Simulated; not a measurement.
## CaCo2As2 under changes of volume

One of the cells (16.221 Å³/atom); the others are scaled copies at fixed shape and fractional positions:

```xyz
5
Lattice="-2.0044 2.0044 5.0470 2.0044 -2.0044 5.0470 2.0044 2.0044 -5.0470" Properties=species:S:1:pos:R:3 pbc="T T T"
As    0.0000    0.0000    6.4250
As    0.0000    0.0000    3.6690
Co    2.0044    0.0000    2.5235
Co    0.0000    2.0044    2.5235
Ca    0.0000    0.0000    0.0000
```

The cell is a database's computed one.

| Quantity | Value |
| --- | --- |
| Program | unnamed code |
| Functional | PBEsol |
| Potentials or basis | built-in PAW |
| Cutoff | 420 eV (not typed: the program's choice for these potentials) |
| k mesh | 9 × 9 × 9 |
| Occupations | fermi-dirac, width 0.05 eV |
| Spin | collinear spin, ferromagnetic start |
| Starting moments | [0.0, 0.0, 2.0, 2.0, 0.0] μB |

```tsv
volume (Å³/atom)	energy over the lowest point (meV/atom)	pressure (GPa)	moment (μB per cell)	largest force (eV/Å)
15.248	9.35	5.2	1.24	0.767
15.572	1.87	2.3	1.27	0.535
15.897	0.00	-0.3	1.31	0.322
16.221	3.13	-2.7	1.34	0.127
16.545	10.70	-4.7	1.37	0.052
16.870	22.24	-6.6	1.40	0.216
17.194	?	?	?	?
```

Question: What does the run at 17.194 Å³/atom give?

Answer: Energy over the lowest point 37.30 meV/atom; pressure -8.2 GPa; moment 1.43 μB per cell; largest force 0.367 eV/Å.

Worked out: A Birch-Murnaghan fit of order 3 (a polynomial in V^(-2/3)) to the other rows has its minimum at 15.85 Å³/atom with B0 = V·E''(V) = 123 GPa and B' = 4.8 at fixed shape and positions, which overstates the stiffness. It gives 37.26 meV/atom at 17.194 Å³/atom, against the run's 37.30, and -dE/dV = -8.2 GPa, against -8.2. A straight line through the other rows of the moment, of slope 0.0995 μB per Å³/atom, extrapolates to 1.43 μB, against the run's 1.43.

Energies are extrapolated to zero smearing.

Caveats: the PAW data sets come from PBE, with cores solved anew for the run's functional, which leaves a small shift of forces and pressure.

Run times: 7 timed runs behind this (PBEsol single point; inputs of 5 atoms) took 27 to 40 s of wall time each (median 31 s), on 2 threads of Arm Neoverse V2. Launch command: `dft run input.yaml --threads 2 --pin off --max-ram 5632MiB --backend cpu --events-out ev --progress --plain --runs-dir out`. The hosts were shared, so the times are rough. The program was a development build.
